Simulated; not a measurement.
# Mg: atomic chains, part 2 of 4

The question, for Mg: how chains of single atoms compare in energy, spacing and moment; the parent structure is relaxed first.

DFT r2SCAN, scalar-relativistic, plane waves, PAW. The steps go on from the part before.

## 7. The output, continued: linear chain of atoms

Output, continued:

```text
SCF iter   9: F=—  HF=-1924.988487 eV  |F-HF|=—  |Δ(HF+E_count)|=   3.63e-4  Δρ=9.61e-5 (↑9.61e-5 ↓7.97e-5)  dr2=3.79e-5  dr2_τ=2.07e-7  dr2_m=1.37e-5  M=-0.000 μB ∫|m|=0.004 μB  β_m=0.30  ethr=5.64e-7  ⟨swp⟩=2.0  Hψ=372  notcnv=0  κ⁻¹=3.1e-3(r=3)
SCF iter  10: F=—  HF=-1924.988736 eV  |F-HF|=—  |Δ(HF+E_count)|=   2.49e-4  Δρ=1.71e-5 (↑1.71e-5 ↓1.19e-5)  dr2=1.29e-6  dr2_τ=1.39e-8  dr2_m=2.92e-7  M=-0.000 μB ∫|m|=0.002 μB  β_m=0.30  ethr=3.79e-7  ⟨swp⟩=3.1  Hψ=463  notcnv=0  κ⁻¹=3.7e-4(r=4)
SCF iter  11: F=—  HF=-1924.988741 eV  |F-HF|=—  |Δ(HF+E_count)|=   4.98e-6  Δρ=1.33e-5 (↑1.33e-5 ↓7.73e-6)  dr2=5.59e-7  dr2_τ=2.66e-9  dr2_m=1.63e-7  M=-0.000 μB ∫|m|=0.001 μB  β_m=0.39  ethr=1.29e-8  ⟨swp⟩=2.5  Hψ=377  notcnv=0  κ⁻¹=6.9e-5(r=5)
SCF iter  12: F=—  HF=-1924.988745 eV  |F-HF|=—  |Δ(HF+E_count)|=   3.51e-6  Δρ=5.69e-6 (↑5.69e-6 ↓3.50e-6)  dr2=4.96e-8  dr2_τ=3.25e-10  dr2_m=4.07e-8  M=-0.000 μB ∫|m|=0.001 μB  β_m=0.43  ethr=1.00e-9  ⟨swp⟩=8.2  Hψ=1751  notcnv=0  κ⁻¹=7.2e-6(r=6)
SCF iter  13: F=—  HF=-1924.988745 eV  |F-HF|=—  |Δ(HF+E_count)|=   7.99e-7  Δρ=2.37e-6 (↑2.37e-6 ↓1.93e-6)  dr2=1.20e-8  dr2_τ=5.43e-11  dr2_m=7.81e-9  M=-0.000 μB ∫|m|=0.000 μB  β_m=0.39  ethr=4.96e-10  ⟨swp⟩=11.6  Hψ=1566  notcnv=0  κ⁻¹=2.0e-6(r=7)
SCF iter  14: F=—  HF=-1924.988746 eV  |F-HF|=—  |Δ(HF+E_count)|=   1.83e-7  Δρ=8.41e-7 (↑7.91e-7 ↓8.41e-7)  dr2=2.01e-9  dr2_τ=8.22e-12  dr2_m=1.10e-9  M=0.000 μB ∫|m|=0.000 μB  β_m=0.41  ethr=1.20e-10  ⟨swp⟩=10.3  Hψ=1401  notcnv=0  κ⁻¹=3.5e-7(r=8)
SCF iter  15: F=—  HF=-1924.988746 eV  |F-HF|=—  |Δ(HF+E_count)|=   5.12e-8  Δρ=5.73e-7 (↑5.73e-7 ↓3.82e-7)  dr2=3.49e-10  dr2_τ=2.01e-12  dr2_m=4.12e-10  M=0.000 μB ∫|m|=0.000 μB  β_m=0.37  ethr=2.01e-11  ⟨swp⟩=9.7  Hψ=1337  notcnv=0  κ⁻¹=4.9e-8(r=8)
SCF iter  16: F=—  HF=-1924.988746 eV  |F-HF|=—  |Δ(HF+E_count)|=   5.29e-9  Δρ=2.87e-7 (↑2.87e-7 ↓2.43e-7)  dr2=3.92e-11  dr2_τ=8.46e-13  dr2_m=1.42e-10  M=0.000 μB ∫|m|=0.000 μB  β_m=0.30  ethr=3.49e-12  ⟨swp⟩=9.5  Hψ=1331  notcnv=0  κ⁻¹=7.6e-7(r=8)
SCF iter  17: F=—  HF=-1924.988746 eV  |F-HF|=—  |Δ(HF+E_count)|=   1.51e-9  Δρ=1.43e-7 (↑1.43e-7 ↓1.27e-7)  dr2=1.06e-11  dr2_τ=1.76e-13  dr2_m=3.70e-11  M=0.000 μB ∫|m|=0.000 μB  β_m=0.30  ethr=1.00e-12  ⟨swp⟩=9.1  Hψ=1233  notcnv=0  κ⁻¹=1.3e-7(r=8)
SCF iter  18: F=-1924.988746 eV  HF=-1924.988746 eV  |F-HF|=2.66e-10  |Δ(HF+E_count)|=   1.10e-9  Δρ=5.18e-8 (↑5.18e-8 ↓4.71e-8)  dr2=3.79e-13  dr2_τ=2.29e-14  dr2_m=5.48e-12  M=0.000 μB ∫|m|=0.000 μB  ethr=1.00e-12  ⟨swp⟩=8.0  Hψ=1119  notcnv=0
at 1 of the mixer's solves, the last at iteration 5, it left a direction of its history that read negative out of its fit and stepped the other way along it
WARN: the starting moments were not kept: the SCF closed with an absolute magnetisation of 1.5e-5 μB, where they sum to 0.5 μB in size (1 site). That is at most 0.1 of that sum. Measured as dr2_m measures the in/out step, that magnetisation stands 2.0e-11 eV from none, at or under the dr2_threshold of 1.0e-7 eV: it is no larger than a step whose dr2_m would equal this threshold. The system may hold no moment; this SCF shows only that its start led to no more than that. This SCF took its magnetisation from the state that an earlier stage of the run handed on, and the starting moments (crystal.atoms[].spin, magnetization.per_species, magnetization.initial_magnetization, or on a non-collinear deck that types none of these the spinor_matrix: blocks that start its atoms; where the total moment is fixed, keep their sum and leave initial_magnetization as it is) reach it only through that state. Under a hybrid functional, moments that its semilocal warm-up loses can be held through it (magnetization.spin_locking: {lock_spins: true, release_at_the_exchange_loop: true}, refused in a deck that types no crystal.atoms[].spin or magnetization.per_species, and beside md: or magnetic_configurations:, beside output.atomic_orbital_hamiltonian at one k-point under exchange of full range, and beside output.current_voltage). To try another start, change the starting moments or, where the run itself opened from a saved state (the deck's checkpoint.read, a session's seed or a resume), run it without that state.
SCF 3 converged in 18 iterations: F = -1924.988746 eV  dr2 = 3.79e-13
relax step   3: F+E_penalty+E_count = -1924.98874559 eV  Δ(F+E_penalty+E_count) = -3.902e-2 eV  max|allowed force component| = 0.000e0 eV/Å  Δτ_max = 0.0000 Å  P = +0.116 GPa  Ω = 248.615 Å³  energy of the carried Pulay correction = -3.822e-4 eV  fix = [a, b, alpha, beta, gamma]  reactions: a -0.031, b -0.022 GPa  (18 SCF iters, dr2 threshold 1.00e-7 eV, accepted)
[... 19 lines left out ...]
relax step   4: F+E_penalty+E_count = -1924.99723382 eV  Δ(F+E_penalty+E_count) = -8.488e-3 eV  max|allowed force component| = 0.000e0 eV/Å  Δτ_max = 0.0000 Å  P = -0.039 GPa  Ω = 257.601 Å³  energy of the carried Pulay correction = -5.812e-4 eV  fix = [a, b, alpha, beta, gamma]  reactions: a -0.032, b -0.022 GPa  (12 SCF iters, dr2 threshold 1.00e-7 eV, accepted)
[... 16 lines left out ...]
relax step   5: F+E_penalty+E_count = -1924.99752970 eV  Δ(F+E_penalty+E_count) = -2.959e-4 eV  max|allowed force component| = 0.000e0 eV/Å  Δτ_max = 0.0000 Å  P = -0.021 GPa  Ω = 256.403 Å³  energy of the carried Pulay correction = -5.550e-4 eV  fix = [a, b, alpha, beta, gamma]  reactions: a -0.032, b -0.022 GPa  (9 SCF iters, accepted)
Initial wavefunctions: pseudopotential atomic-orbital guess (no wavefunctions were taken with the density)
iter 1 solved again at ethr=4.35e-7 eV; its pass at ethr=3.10e-3 eV (dr2=4.35e-5 eV) is discarded
SCF iter   1: F=—  HF=-1924.997282 eV  |F-HF|=—  |Δ(HF+E_count)|=         —  Δρ=1.47e-5 (↑1.47e-5 ↓1.47e-5)  dr2=2.53e-7  dr2_τ=3.48e-7  dr2_m=3.57e-12  M=0.000 μB ∫|m|=0.000 μB  β_m=0.30  ethr=4.35e-7  ⟨swp⟩=3.4  Hψ=2406  notcnv=0
preconditioner: auto → Resta (q_TF=auto, 1.589 Å⁻¹)  ε∞=1.4  [insulator: Δε(μ)=0.439 eV  Ē_g=5.328 eV  σ=0.050 eV  W_gap=1.00  n_scr=20 (ndim 8)  ℏωp=3.3 eV  f_vac=0.712  D(μ)=0.00/eV (n_scr^D=0)  ε∞_Penn≈1.4  vacuum switching on, ρ_ref=2.1e-3 e/Å³]
spin=Collinear: Resta preconditioning applied to the charge; magnetization (m = ρ↑ − ρ↓) channel mixes plain (no charge-response kernel on spin).
SCF iter   2: F=—  HF=-1924.997774 eV  |F-HF|=—  |Δ(HF+E_count)|=   4.92e-4  Δρ=1.01e-5 (↑1.00e-5 ↓1.01e-5)  dr2=7.71e-8  dr2_τ=3.14e-8  dr2_m=2.65e-12  M=0.000 μB ∫|m|=0.000 μB  β_m=0.30  ethr=2.53e-9  ⟨swp⟩=3.0  Hψ=504  notcnv=0  κ⁻¹=1.0e0(r=1)
SCF iter   3: F=—  HF=-1924.997868 eV  |F-HF|=—  |Δ(HF+E_count)|=   9.43e-5  Δρ=6.50e-6 (↑6.50e-6 ↓6.50e-6)  dr2=3.38e-8  dr2_τ=1.22e-8  dr2_m=1.96e-12  M=0.000 μB ∫|m|=0.000 μB  β_m=0.30  ethr=7.71e-10  ⟨swp⟩=3.0  Hψ=382  notcnv=0  κ⁻¹=5.3e-2(r=2)
SCF iter   4: F=—  HF=-1924.997925 eV  |F-HF|=—  |Δ(HF+E_count)|=   5.65e-5  Δρ=3.13e-6 (↑3.13e-6 ↓3.13e-6)  dr2=1.56e-8  dr2_τ=2.76e-9  dr2_m=1.23e-12  M=0.000 μB ∫|m|=0.000 μB  β_m=0.30  ethr=3.38e-10  ⟨swp⟩=4.0  Hψ=478  notcnv=0  κ⁻¹=4.2e-3(r=3)
SCF iter   5: F=—  HF=-1924.997925 eV  |F-HF|=—  |Δ(HF+E_count)|=   4.54e-8  Δρ=3.64e-7 (↑3.54e-7 ↓3.64e-7)  dr2=6.75e-10  dr2_τ=2.74e-11  dr2_m=5.97e-13  M=0.000 μB ∫|m|=0.000 μB  β_m=0.30  ethr=1.56e-10  ⟨swp⟩=4.0  Hψ=487  notcnv=0  κ⁻¹=2.9e-4(r=4)
SCF iter   6: F=—  HF=-1924.997925 eV  |F-HF|=—  |Δ(HF+E_count)|=   1.08e-7  Δρ=2.22e-7 (↑2.19e-7 ↓2.22e-7)  dr2=2.59e-10  dr2_τ=1.00e-11  dr2_m=3.65e-13  M=0.000 μB ∫|m|=0.000 μB  β_m=0.30  ethr=6.75e-12  ⟨swp⟩=2.4  Hψ=274  notcnv=0  κ⁻¹=7.9e-5(r=5)
SCF iter   7: F=—  HF=-1924.997924 eV  |F-HF|=—  |Δ(HF+E_count)|=   1.07e-7  Δρ=2.60e-8 (↑2.60e-8 ↓1.67e-8)  dr2=9.51e-12  dr2_τ=2.64e-14  dr2_m=1.52e-13  M=0.000 μB ∫|m|=0.000 μB  β_m=0.30  ethr=2.59e-12  ⟨swp⟩=4.0  Hψ=460  notcnv=0  κ⁻¹=1.2e-5(r=6)
SCF iter   8: F=-1924.997924 eV  HF=-1924.997924 eV  |F-HF|=1.14e-10  |Δ(HF+E_count)|=  5.61e-10  Δρ=1.34e-8 (↑1.34e-8 ↓7.55e-9)  dr2=1.13e-12  dr2_τ=4.98e-15  dr2_m=1.05e-13  M=0.000 μB ∫|m|=0.000 μB  ethr=1.00e-12  ⟨swp⟩=7.8  Hψ=1095  notcnv=0
the starting moments were not kept: the SCF closed with an absolute magnetisation of 2.0e-6 μB, where they sum to 0.5 μB in size (1 site). That is at most 0.1 of that sum. Measured as dr2_m measures the in/out step, that magnetisation stands 3.6e-13 eV from none, at or under the dr2_threshold of 3.6e-12 eV: it is no larger than a step whose dr2_m would equal this threshold.
SCF 6 converged in 8 iterations: F = -1924.997924 eV  dr2 = 1.13e-12
relax step   6: F+E_penalty+E_count = -1924.99792444 eV  Δ(F+E_penalty+E_count) = -3.947e-4 eV  max|allowed force component| = 0.000e0 eV/Å  Δτ_max = 0.0000 Å  P = -0.022 GPa  Ω = 256.403 Å³  fix = [a, b, alpha, beta, gamma]  reactions: a -0.032, b -0.022 GPa  stress off target by 1.20e-2 GPa on what of the cell is left free  SCF on the basis re-selected at this cell (its energy is not comparable with the rows above)  (8 SCF iters)
basis re-selected at this cell: Δ(F+E_penalty+E_count) = -3.947e-4 eV, ΔP = -0.001 GPa vs the last step (what re-selecting the basis moved, of the pressure what is left beyond the Pulay correction that the steps carried, after the strain that the cell walked since its last selection, with what the two solves' SCF thresholds leave and, on support functions, any second-order correction that the steps lacked; it is no measure of the basis error at this ecutwfc). This SCF's stress stands 1.20e-2 GPa from its target on what of the cell is left free (relax.cell.stress_tol is 3.00e-2 GPa) and its largest allowed force component is 0.00e0 eV/Å (relax.f_tol is 1.00e-2 eV/Å): within both
WARN: The output density's exchange-correlation potential varies sharply where the density is thin. Do not read a vacuum level from v_tot or v_xc, or from such a field of the output density. On a cell that repeats whose density bears no net charge and no dipole along the vacuum's axis use v_es (v_loc + v_h of the components); under efield.dipole_correction with no amplitude use v_es + v_field, which holds any external_charges[].barrier, or the levels of the report's work_function block, which leave it out; under a non-zero efield.amplitude the vacuum is tilted and has no level; on a cell that repeats and bears such a dipole with no correction it is tilted too, and efield.dipole_correction with no amplitude gives each side of its ramp a level where efield: is served; in a cell that repeats whose density bears a net charge (total_charge, or a fill off its count) it is curved and has none; of a slab under crystal.periodic whose density bears no net charge use v_es, which has a level on each side, short of where the two are joined; of another it falls or rises all the way out and has none; of a slab beside external_charges read slab_vacuum_level instead, which it has where they leave it neutral. The grid or the basis barely resolves most such structure, and the values can differ between equally converged runs; as a rule a tighter scf.convergence.dr2_threshold does not remove it. Where the density itself ripples (under the LDA too) a higher basis.ecutwfc lessens it. The files hold the spikes' plane waves up to the density's cutoff. Files: v_tot_of_output_density and the like, and their columns of v_z.tsv (output.write_potential); v_xc_of_output_density and the like, and their columns of v_comp_z.tsv (output.write_potential_components). Measured: with its Gaussian average of σ = 0.25 Å subtracted twice, the exchange-correlation potential is over 0.1 eV at 7430 of the grid points where the equally averaged density (valence and model cores) is under 1e-3 e/Å³, and 4.66 eV at the most among them, at an averaged density of 2.0e-6 e/Å³. The input density's (outcome.potential() and, of a run that writes arrays, v_tot and v_xc) is over 0.1 eV, so measured, at 7380 points of its own thin density, 5.78 eV at the most. See output.write_potential in the manual, Limitations
SCF converged after 8 iterations
Stability not checked: this state was not tested for a lower state beside it, because the mixer in use, unlike msr1, does not test its closes by its own steps (another_mixer; see scf.mixing.algorithm and scf.lower_state_search)
Magnetization: 0.0000 μB (5.0000 up, 5.0000 down)
Absolute magnetization: 0.0000 μB (∫|ρ↑−ρ↓|, with the PAW one-centre terms)
Spin contamination: 0.0000 ħ² per cell (⟨S²⟩ above its minimum at these occupations)
Per-site moments (μB) at R_I (Å): [(-8.744715810321366e-8, 1.2636324013169697)]
Free energy (F): -1924.997924 eV
Harris-Foulkes:  -1924.997924 eV  (|F-HF|=1.14e-10)
Internal energy: -1924.997924 eV  (E = F + TS)
E sigma→0 (E₀):  -1924.997924 eV
Fermi energy:    -1.468510 eV
--- Per-component energies (eV) ---
  E_band       = -451.173036
  E_kinetic    = 72.518476
  E_local      = -2691.185062  (includes V_loc(G=0)·N_el)
  E_nonlocal   = 96.768689
  E_hartree    = 1074.237837
  E_xc         = -24.379379
  E_vxc        = -35.783982  (∫ρ·V_xc dr)
  E_paw        = -296.869207  (= ΣΔE_a)
  E_vpaw       = -44.640676  (= ΣTr[D̂ρ^β])
  E_aug_tail   = -0.000001  (compensation charges beyond the density's cutoff)
  E_vtau       = 2.673846  (kinetic-family band-sum trace: ∫τ·v_τ [+ j·A + Jᵃ·Aᵃ] dr)
  E_ewald      = -156.063069
  E_core_change = -0.026208  (= ΣΔE_core)
  E_smearing   = -0.000000  (= −TS)
  E_closure    = -0.000000  (closes the sum)
  Σ components = -1924.997924   (vs F -1924.997924, Δ=0.00e0)
--- Forces (eV/Å), atoms counted from 1 ---
  atom   1  Mg    -0.00000000     0.00000000     0.00000000
  max |Σ_I F_I| component: 2.52e-29 eV/Å
--- Stress (GPa, compression-positive) ---
       -0.032025       0.000000       0.000000
        0.000000      -0.022451       0.000000
        0.000000       0.000000      -0.012004
  P = ⅓ Tr σ = -0.0222 GPa (-0.222 kbar)
--- Band table (eV; the first three rows and the last of 24) ---
  k-point 0 ↑: bands = ["-81.5839", "-46.7359", "-46.7359", "-46.5653", "-5.3393", "-1.2503", "-1.2336", "0.4943", "1.3410", "2.4892"]
  k-point 1 ↑: bands = ["-81.5838", "-46.7359", "-46.7358", "-46.5658", "-5.3067", "-1.2187", "-1.2020", "0.5246", "1.3721", "2.5211"]
  k-point 2 ↑: bands = ["-81.5837", "-46.7358", "-46.7357", "-46.5673", "-5.2091", "-1.1238", "-1.1071", "0.6154", "1.4654", "2.6168"]
  k-point 11 ↓: bands = ["-81.5821", "-46.7335", "-46.7334", "-46.5921", "-1.6903", "-0.4989", "2.5144", "2.5305", "3.3883", "3.4072"]
--- Relaxed structure (5 steps of the walk, 5 accepted, 1 SCFs on fresh bases) ---
  F+E_penalty+E_count = -1924.99792444 eV   max|allowed force component| = 0.000e0 eV/Å   (the final SCF, on the basis selected at the relaxed cell)
  cell:  # Å, volume = 256.4025 Å³
    - [9.0, 0.0, 0.0]
    - [0.0, 9.3, 0.0]
    - [0.0, 0.0, 3.063351275919927]
  atoms:
    - { symbol: Mg, position: [0.5, 0.5, 0.0] }
--- Löwdin populations: 1 site ---
  site symbol       q [e]    m [muB]
     0     Mg      9.6756    -0.0000
  spilling = 0.032440 (of n_electrons = 10.000000)
```

Run time: 1.7 min. Hardware: 2 threads of Intel Xeon Platinum 8488C (Sapphire Rapids), shared host; peak memory 1 GiB.

Relaxation path:

```tsv
step	energy from step 1 (eV/cell)	largest force component (eV/Å)	pressure (GPa)	volume (Å³)
1	0.0000	0.0000	0.48	232.09
2	-0.0536	0.0000	0.26	239.72
3	-0.0926	0.0000	0.12	248.62
4	-0.1011	0.0000	-0.04	257.60
5	-0.1014	0.0000	-0.02	256.40
6	-0.1017	0.0000	-0.02	256.40
```

Step 1 is the start. Step 6 repeats the geometry before on a plane-wave basis chosen anew for that cell, so the energy can jump there without any move; the table keeps such jumps.

| input's cell | before | after | change |
| --- | --- | --- | --- |
| a (Å) | 9.000 | 9.000 | +0.0 % |
| b (Å) | 9.300 | 9.300 | +0.0 % |
| c (Å) | 2.773 | 3.063 | +10.5 % |
| volume (Å³/atom) | 232.09 | 256.40 | +10.5 % |

Site by site:

```tsv
atom	Löwdin electrons
Mg1	9.68
```

The Löwdin counts miss 0.32 of the 10 electrons, which the atomic orbitals do not span, so they are no charges.

Density in a lattice plane of the grid's cell (edges 9.00 and 3.06 Å, at 0.500 of the third edge), which holds Mg.

Ten even steps from ' ' (0.00 e/Å³) to '@' (27.34 e/Å³):
```
                        ..                      
                                                
                                                
                                                
                        ..                      
                      --@@--                    
```
Columns run along the first of these edges and rows up along the second, over one cell in 24 and 6 even steps from the bottom left corner. Atoms in the plane (fractional): Mg at (0.50, 0.00).

ELF in the same plane.

Ten even steps from ' ' (0.00) to '@' (0.99):
```
            ::==**--  ::--::  --**==::          
          ..--**%%%%##==--==##%%%%**--..        
          ::==##@@@@@@@@@@@@@@@@@@##==::        
          ..--**%%%%##==--==##%%%%**--..        
            ::==**--  ::--::  --**==::          
            ..--==  ..--::--..  ==--..          
```
Columns run along the first of these edges and rows up along the second, over one cell in 24 and 6 even steps from the bottom left corner. Atoms in the plane (fractional): Mg at (0.50, 0.00).

Both are smooth fields of the valence electrons: close to the nuclei they are not physical.

Maxima of ELF outside the ion cores: 0.99 between the atoms, 1.6 Å from Mg; 0.99 on the Mg–Mg line, 1.3 Å from Mg.

(Continued in part 3 of 4.)
